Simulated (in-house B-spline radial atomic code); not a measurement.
# Ag⁺: highest level by several methods

In exact Kohn-Sham theory the highest occupied level equals minus the energy to remove an electron. How near do common methods come for Ag⁺?

Method: scalar-relativistic (X2C), several functionals, spin-polarised; spherical all-electron atom at the radial basis limit. Code: in-house B-spline radial atomic code version 1.

### Step 1. The system

| Item | Value |
| --- | --- |
| element | silver (Z = 47) |
| charge | +1 |
| electrons | 46 |
| configuration | [Kr] 4d10 |
| nucleus | Fermi, rms radius 4.545 fm |

Outer shells as boxes (Hund's rule):

[Kr] 4d10
```
[Kr] core
4d [↑↓][↑↓][↑↓][↑↓][↑↓]
```

Where spins are not typed, each open shell is filled with up spins first.

### Step 2. CAM-B3LYP

Settings, as recorded:

```ini
Z = 47
electrons = 46.0
configuration = [Kr] 4d10
hamiltonian = x2c
method = camb3lyp
spin_polarised = True
nucleus = fermi
rms_radius = 4.5454
mass_number = 107
atomic_mass = 106.905091509
speed_of_light = 137.035999084
```

### Step 3. Hartree-Fock

The settings differ from step 2 so:

```diff
@@ -4,3 +4,3 @@
 hamiltonian = x2c
-method = camb3lyp
+method = hf
 spin_polarised = True
```

### Step 4. revTPSS

The settings differ from step 3 so:

```diff
@@ -4,3 +4,3 @@
 hamiltonian = x2c
-method = hf
+method = revtpss,revtpss
 spin_polarised = True
```

### Step 5. LDA (PW92)

The settings differ from step 4 so:

```diff
@@ -4,3 +4,3 @@
 hamiltonian = x2c
-method = revtpss,revtpss
+method = lda,pw
 spin_polarised = True
```

### Step 6. SCAN

The settings differ from step 5 so:

```diff
@@ -4,3 +4,3 @@
 hamiltonian = x2c
-method = lda,pw
+method = scan,scan
 spin_polarised = True
```

Q: The tabulated ionisation energy is 21.4844 ± 0.0009 eV (measured; NIST Atomic Spectra Database). What does each method give, and which comes nearest?

**Answer**, as computed:

| method | rung | total energy (hartree) | −ε highest (eV) | −ε less tabulated (eV) |
| --- | --- | --- | --- | --- |
| LDA (PW92) | LDA | -5309.6645 | 15.918 (4d up) | -5.567 |
| revTPSS | meta-GGA | -5314.0460 | 15.477 (4d up) | -6.008 |
| SCAN | meta-GGA | -5315.5619 | 15.794 (4d up) | -5.691 |
| CAM-B3LYP | range-separated hybrid | -5315.4690 | 19.016 (4d up) | -2.468 |
| Hartree-Fock | Hartree-Fock | -5312.6463 | 22.035 (4d up) | +0.550 |

Against the tabulated ionisation energy, 21.4844 ± 0.0009 eV (measured; NIST Atomic Spectra Database), the best here is Hartree-Fock (+0.550 eV) and the worst revTPSS (-6.008 eV, or 28 %). Mean absolute error by rung (exchange-only levels left out): LDA 5.57 eV, meta-GGA 5.85 eV, range-separated hybrid 2.47 eV, Hartree-Fock 0.55 eV. Relativistic terms that these runs lack can be as large as the gaps between close methods, so the nearest may be so by luck. Spin-orbit coupling is left out. Every semilocal functional puts the level too high: its potential dies off too fast far from the nucleus, because each electron partly repels itself. A difference of total energies usually does far better than −ε.

**Sources of the measured values.**

NIST Atomic Spectra Database reports: ionisation energy of Ag⁺ 21.4844 eV.

Time and hardware: 5 timed runs behind this took 0.19 to 2.3 s of wall time each (median 0.37 s), on one thread (processor not recorded).
